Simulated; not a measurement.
**Sb: a listed cell, distorted in several ways**

How do energy, forces, pressure and gap of Sb change under moves of single atoms, distortions that keep the symmetry? Each case is one self-consistent run.

Computed with an electronic-structure code (DFT PBEsol, scalar-relativistic, plane waves, PAW, unless a step's input says otherwise).

2 further runs of the same task are left out: 1 that didn't finish, 1 set aside as unsound or not needed.

### Step 1. The structure to begin with

It takes space group P6_3/mmc (No. 194, hexagonal). Conventional cell: a = 3.369 Å, b = 3.369 Å, c = 5.330 Å, α = 90.00°, β = 90.00°, γ = 120.00°. Around Sb (site symmetry -6m2) lie 12 Sb at 3.30 to 3.37 Å.

Structure file:

```xyz
2
Lattice="3.3690 0.0000 0.0000 -1.6845 2.9176 0.0000 0.0000 0.0000 5.3300" Properties=species:S:1:pos:R:3 pbc="T T T"
Sb    0.0000    1.9451    1.3325
Sb    1.6845    0.9725    3.9975
```

The structure comes from the Crystallography Open Database.

### Step 2. A single atom displaced

The change: atom 2 (Sb) moved by 0.15 Å.

input.yaml

```yaml
crystal:
  lattice:
    - [3.3690001795, 0.0, 0.0]
    - [-1.6845000898, 2.9176397408, 0.0]
    - [0.0, 0.0, 5.33]
  atoms:
    - { symbol: Sb, position: [0.3333333333, 0.6666666667, 0.25] }
    - { symbol: Sb, position: [0.7111902618, 0.3333333333, 0.75] }
basis:
  ecutwfc: 420
kpoints:
  mp_grid: { grid: [12, 12, 8] }
hamiltonian:
  xc: pbesol
scf:
  occupations: { method: gaussian, width: 0.1 }
output:
  forces: true
  stress: true
  eigenvalues: true
```

The run is started by

```bash
$ dft run input.yaml --threads 1 --pin off --max-ram 1331MiB --backend cpu --events-out ev --progress --plain --runs-dir out
```

Standard output (excerpt; [...] marks lines left out):

```text
Warning: RAYON_NUM_THREADS=1 ignored (pool sized by the plan → 1); use --threads N
[...]
Pseudopotentials: kind: paw
Pseudopotential: Sb, paw, valence charge 15, recommended cutoff 420 eV (normal), Sb.paw
Functional definition: PBEsol
[...]
Crystal: 2 atoms, lattice volume = 52.391 Å³
Basis set: ecut = 420 eV, 1037 PW (Γ), exchange–correlation on 48×48×72 points (8 copies of the dense FFT grid, shifted against one another)
Bands: 19, of which v1, the nominal top of the filled ones, is band 15 counted from 1 (14 counted from 0)
Symmetry: 4 space group operations
Space group: P21/m (ITA 11), of the structure as read, at distance tolerance 3.7e-5 Å
k-points: 370 of 1152
[...]
SCF iter   1: F=—  HF=-12815.724634 eV  |F-HF|=—  |Δ(HF+E_count)|=         —  Δρ=2.52e-3  dr2=1.64e-3  ethr=1.77e-3  ⟨swp⟩=5.5  Hψ=33726  notcnv=0
[...]
SCF iter   6: F=-12815.722397 eV  HF=-12815.722397 eV  |F-HF|=2.27e-8  |Δ(HF+E_count)|=   7.11e-8  Δρ=9.90e-6  dr2=2.61e-8  ethr=3.33e-10  ⟨swp⟩=6.2  Hψ=30854  notcnv=0
[...]
SCF converged after 6 iterations
Free energy (F): -12815.722397 eV
[...]
E sigma→0 (E₀):  -12815.719393 eV
Entropy (-TS):   -0.006009 eV (-3.005 meV/atom)
Fermi energy:    11.948609 eV
[...]
--- Forces (eV/Å), atoms counted from 1 ---
  atom   1  Sb    -0.00952950    -0.00907315     0.00000000
  atom   2  Sb     0.00952950     0.00907315     0.00000000
[...]
--- Stress (GPa, compression-positive) ---
       -1.128692       0.220268       0.000000
        0.220268      -1.131824       0.000000
        0.000000       0.000000       1.846445
  P = ⅓ Tr σ = -0.1380 GPa (-1.380 kbar)
--- Band table (eV; the first three rows and the last of 370) ---
  k-point 0: bands = ["-17.2638", "-17.2633", "-17.2589", "-17.2515", "-17.2467", "-17.2441", "-17.2427", "-17.2313", "-17.1893", "-17.1743", "-1.1913", "3.0498", "6.0311", "15.1031", "15.5555", "16.7982", "17.3846", "18.0496", "19.5331"]
[...]
```

Run time: 32 s. Hardware: 1 thread of an x86-64 CPU, shared host; peak memory 0.56 GiB.

### Step 3. Variant: xc r2scan, occupations.method methfessel_paxton, occupations.width 0.005

Changes to input.yaml since step 2:

```diff
@@ -13,8 +13,8 @@
 hamiltonian:
-  xc: pbesol
+  xc: r2scan
 scf:
-  occupations: { method: gaussian, width: 0.1 }
+  occupations: { method: methfessel_paxton, width: 0.005 }
 output:
   forces: true
+  eigenvalues: true
   stress: true
-  eigenvalues: true
```

The run is started by

```bash
$ dft run input.yaml --threads 1 --pin off --max-ram 1331MiB --backend cpu --events-out ev --progress --plain --runs-dir out
```

Standard output (excerpt; [...] marks lines left out):

```text
Warning: basis.ecutwfc = 420 eV is below the records' recommended 500 eV, and the density's cutoff is lower with it unless basis.ecutrho_ratio is high enough to keep the records' density cutoff: compare with a run at a higher cutoff
Warning: RAYON_NUM_THREADS=1 ignored (pool sized by the plan → 1); use --threads N
[...]
[... 1 set-up line as earlier in the session ...]
Pseudopotential: Sb, paw, valence charge 15, recommended cutoff 500 eV (meta_gga), Sb.paw
Functional definition: r2SCAN
[...]
Crystal: 2 atoms, lattice volume = 52.391 Å³
Basis set: ecut = 420 eV, 1037 PW (Γ), exchange–correlation on 96×96×144 points (64 copies of the dense FFT grid, shifted against one another)
Bands: 19, of which v1, the nominal top of the filled ones, is band 15 counted from 1 (14 counted from 0)
[... 2 set-up lines as earlier in the session ...]
k-points: 370 of 1152
[...]
SCF converged after 6 iterations
Stability not checked: this state was not tested for a lower state beside it, because cold or Methfessel-Paxton smearing, or corrected tetrahedra, fill the levels in a way that the test cannot read (fill_not_monotonic; see scf.lower_state_search)
Free energy (F): -12997.390541 eV
[...]
E sigma→0 (E₀):  -12997.390538 eV
Entropy (-TS):   -0.000010 eV (-0.005 meV/atom)
Fermi energy:    12.035408 eV
[...]
--- Forces (eV/Å), atoms counted from 1 ---
  atom   1  Sb    -0.03680264    -0.01980511     0.00000000
  atom   2  Sb     0.03680264     0.01980511     0.00000000
[...]
--- Stress (GPa, compression-positive) ---
        1.324541      -0.016868       0.000000
       -0.016868       1.347664       0.000000
        0.000000       0.000000       4.235826
  P = ⅓ Tr σ = 2.3027 GPa (23.027 kbar)
--- Band table (eV; the first three rows and the last of 370) ---
  k-point 0: bands = ["-18.1270", "-18.1241", "-18.1212", "-18.1129", "-18.1077", "-18.1051", "-18.1018", "-18.0892", "-18.0430", "-18.0282", "-1.7378", "2.8093", "5.7928", "15.3527", "15.8354", "17.1798", "17.8205", "18.5334", "20.2235"]
[...]
```

Wall time 59 s (1 thread of an x86-64 CPU, shared host); peak memory 0.65 GiB.

```
    run     ending   energy change  pressure (GPa)  gap (eV)  force (eV/Å)  cycles  time
 step 2  converged               -            -0.1      0.00          0.01       6  32 s
variant  converged  not comparable             2.3      0.00          0.04       6  59 s
```

A change of functional puts the total energy on another scale; the pressure goes from -0.1 to 2.3 GPa and the largest force goes from 0.01 to 0.04 eV/Å. The smearing changed too. The cutoff is under what these potentials recommend, as the log warns, so basis error is mixed in. Cost: 59 s against 32 s.

### Step 4. A change within the space group

Against the listed cell: strain xx, yy, zz, yz, xz, xy = +1.4, +1.4, +2.9, +0.0, +0.0, +0.0 %.

input.yaml

```yaml
crystal:
  lattice:
    - [3.4174464021, 0.0, 0.0]
    - [-1.7087232011, 2.9595954003, 0.0]
    - [0.0, 0.0, 5.4865954]
  atoms:
    - { symbol: Sb, position: [0.3333333333, 0.6666666667, 0.25] }
    - { symbol: Sb, position: [0.6666666667, 0.3333333333, 0.75] }
basis:
  ecutwfc: 420
kpoints:
  mp_grid: { grid: [15, 15, 8] }
hamiltonian:
  xc: pbesol
scf:
  occupations: { method: gaussian, width: 0.1 }
output:
  forces: true
  stress: true
  eigenvalues: true
  populations: true
```

The run is started by

```bash
$ dft run input.yaml --threads 1 --pin off --max-ram 1331MiB --backend cpu --events-out ev --progress --plain --runs-dir out
```

Standard output (excerpt; [...] marks lines left out):

```text
Warning: RAYON_NUM_THREADS=1 ignored (pool sized by the plan → 1); use --threads N
[...]
[... 3 set-up lines as earlier in the session ...]
[...]
Crystal: 2 atoms, lattice volume = 55.493 Å³
Basis set: ecut = 420 eV, 1087 PW (Γ), exchange–correlation on 48×48×80 points (8 copies of the dense FFT grid, shifted against one another)
Bands: 19, of which v1, the nominal top of the filled ones, is band 15 counted from 1 (14 counted from 0)
Symmetry: 24 space group operations
Space group: P63/mmc (ITA 194), of the structure as read, at distance tolerance 3.8e-5 Å
k-points: 135 of 1800
[...]
SCF iter   1: F=—  HF=-12815.685942 eV  |F-HF|=—  |Δ(HF+E_count)|=         —  Δρ=2.29e-3  dr2=1.47e-3  ethr=1.77e-3  ⟨swp⟩=5.6  Hψ=12293  notcnv=0
[...]
SCF iter   7: F=-12815.683433 eV  HF=-12815.683433 eV  |F-HF|=2.49e-8  |Δ(HF+E_count)|=   3.45e-7  Δρ=7.95e-6  dr2=1.94e-8  ethr=3.33e-10  ⟨swp⟩=4.5  Hψ=11375  notcnv=0
[...]
SCF converged after 7 iterations
Free energy (F): -12815.683433 eV
[...]
E sigma→0 (E₀):  -12815.679985 eV
Entropy (-TS):   -0.006896 eV (-3.448 meV/atom)
Fermi energy:    11.076662 eV
[...]
--- Forces (eV/Å), atoms counted from 1 ---
  atom   1  Sb     0.00000000     0.00000000     0.00000000
  atom   2  Sb    -0.00000000    -0.00000000     0.00000000
[...]
--- Stress (GPa, compression-positive) ---
       -4.043193       0.000000       0.000000
        0.000000      -4.043193       0.000000
        0.000000       0.000000      -2.661568
  P = ⅓ Tr σ = -3.5827 GPa (-35.827 kbar)
--- Band table (eV; the first three rows and the last of 135) ---
  k-point 0: bands = ["-18.1639", "-18.1570", "-18.1545", "-18.1545", "-18.1506", "-18.1506", "-18.1468", "-18.1468", "-18.0979", "-18.0979", "-1.6612", "2.0923", "5.4461", "14.2970", "14.2970", "15.9168", "15.9168", "16.4482", "18.4980"]
[...]
--- Löwdin populations: 2 sites ---
  site symbol       q [e]
     0     Sb     14.9437
     1     Sb     14.9437
  spilling = 0.003753 (of n_electrons = 30.000000)
```

Wall time 18 s (1 thread of an x86-64 CPU, shared host); peak memory 0.4 GiB.

Per atom:

```
atom  Löwdin electrons
 Sb1             14.94
 Sb2             14.94
```

### Step 5. One atom moved

Against the listed cell: atom 2 (Sb) moved by 0.04 Å.

input.yaml

```yaml
crystal:
  lattice:
    - [3.3690001795, 0.0, 0.0]
    - [-1.6845000898, 2.9176397408, 0.0]
    - [0.0, 0.0, 5.33]
  atoms:
    - { symbol: Sb, position: [0.3333333333, 0.6666666667, 0.25] }
    - { symbol: Sb, position: [0.6666666667, 0.3333333333, 0.7584427767] }
basis:
  ecutwfc: 420
kpoints:
  mp_grid: { grid: [12, 12, 8] }
hamiltonian:
  xc: pbesol
scf:
  occupations: { method: gaussian, width: 0.1 }
output:
  forces: true
  stress: true
  eigenvalues: true
  write_density: true
  write_potential: true
  elf: true
  volumetric_format: npy
```

The run is started by

```bash
$ dft run input.yaml --threads 1 --pin off --max-ram 1331MiB --backend cpu --events-out ev --progress --plain --runs-dir out
```

Standard output (excerpt; [...] marks lines left out):

```text
Warning: RAYON_NUM_THREADS=1 ignored (pool sized by the plan → 1); use --threads N
[...]
[... 3 set-up lines as earlier in the session ...]
[...]
Crystal: 2 atoms, lattice volume = 52.391 Å³
Basis set: ecut = 420 eV, 1037 PW (Γ), exchange–correlation on 48×48×72 points (8 copies of the dense FFT grid, shifted against one another)
Bands: 19, of which v1, the nominal top of the filled ones, is band 15 counted from 1 (14 counted from 0)
Symmetry: 12 space group operations
Space group: P-3m1 (ITA 164), of the structure as read, at distance tolerance 3.7e-5 Å
k-points: 131 of 1152
[...]
SCF iter   1: F=—  HF=-12815.721134 eV  |F-HF|=—  |Δ(HF+E_count)|=         —  Δρ=2.54e-3  dr2=1.68e-3  ethr=1.77e-3  ⟨swp⟩=5.6  Hψ=12002  notcnv=0
[...]
SCF iter   6: F=-12815.718902 eV  HF=-12815.718902 eV  |F-HF|=1.05e-9  |Δ(HF+E_count)|=   1.49e-8  Δρ=5.07e-6  dr2=1.34e-8  ethr=3.33e-10  ⟨swp⟩=10.1  Hψ=16748  notcnv=0
[...]
SCF converged after 6 iterations
Free energy (F): -12815.718902 eV
[...]
E sigma→0 (E₀):  -12815.716102 eV
Entropy (-TS):   -0.005601 eV (-2.801 meV/atom)
Fermi energy:    11.939083 eV
[...]
--- Forces (eV/Å), atoms counted from 1 ---
  atom   1  Sb    -0.00000000     0.00000000     0.06439201
  atom   2  Sb    -0.00000000    -0.00000000    -0.06439201
[...]
--- Stress (GPa, compression-positive) ---
       -1.061701       0.000000      -0.000000
        0.000000      -1.061701       0.000000
       -0.000000       0.000000       1.716957
  P = ⅓ Tr σ = -0.1355 GPa (-1.355 kbar)
--- Band table (eV; the first three rows and the last of 131) ---
  k-point 0: bands = ["-17.2604", "-17.2564", "-17.2509", "-17.2509", "-17.2490", "-17.2490", "-17.2419", "-17.2419", "-17.1807", "-17.1807", "-1.1935", "3.0501", "6.0404", "15.3032", "15.3032", "17.1104", "17.1104", "18.0414", "19.5043"]
[...]
```

Run time: 17 s. Hardware: 1 thread of an x86-64 CPU, shared host; peak memory 0.39 GiB.

Density in a lattice plane of the grid's cell (edges 3.37 and 5.33 Å, at 0.333 of the third edge), which holds Sb.

Ten even steps from '0' (0.10 e/Å³) to '9' (19.17 e/Å³):
```
0000000000000000
0000000000000000
0000000001221000
0000000014775200
0000000025996200
0000000013564100
0000000001111000
0000000000000000
0000000000000000
0000000000000000
0000000000000000
0000000000000000
0000000000000000
0000000000000000
0000000000000000
0000000000000000
0000000000000000
0000000000000000
0000000000000000
0000000000000000
```
Columns run along the first of these edges and rows up along the second, over one cell in 16 and 20 even steps from the bottom left corner. Atoms in the plane (fractional): Sb at (0.67, 0.76).

ELF in the same plane.

Ten even steps from ' ' (0.00) to '@' (0.44):
```
##++====++##%%@@@@%%%%%%%%@@@@@@
@@##++++**%%@@@@%%##****##%%%%@@
@@%%****%%@@@@%%**--....::++##%%
@@@@####%%@@%%##--        ::**%%
@@@@%%##@@@@%%**--        ..++%%
@@@@####%%@@%%##==..      --**%%
@@%%****##@@@@%%##++----==**%%@@
@@**++==**%%@@@@%%%%####%%%%@@@@
**++====++**%%@@@@@@@@@@@@@@@@%%
++++++++++++**##%%%%@@@@%%%%##**
##%%%%%%%%##****++++++++++++++**
@@@@@@@@@@@@%%##++========++**%%
@@@@@@@@@@@@@@%%**++==--==++##@@
@@@@%%%%@@@@@@@@##++======**%%@@
@@%%%%%%%%@@@@@@##++======**@@@@
@@@@%%%%@@@@@@%%##++======**%%@@
@@@@@@@@@@@@@@%%**++======++##@@
@@@@@@@@@@@@%%##**++====++++**%%
####%%%%%%####******######******
**++++++++**##%%@@@@@@@@@@@@%%##
```
Columns run along the first of these edges and rows up along the second, over one cell in 16 and 20 even steps from the bottom left corner. Atoms in the plane (fractional): Sb at (0.67, 0.76).

Both are smooth fields of the valence electrons: close to the nuclei they are not physical.

Maxima of ELF outside the ion cores: 0.46 beside Sb, off the lines to its neighbours, 1.3 Å from Sb.

(Part 1 of 2 ends here.)
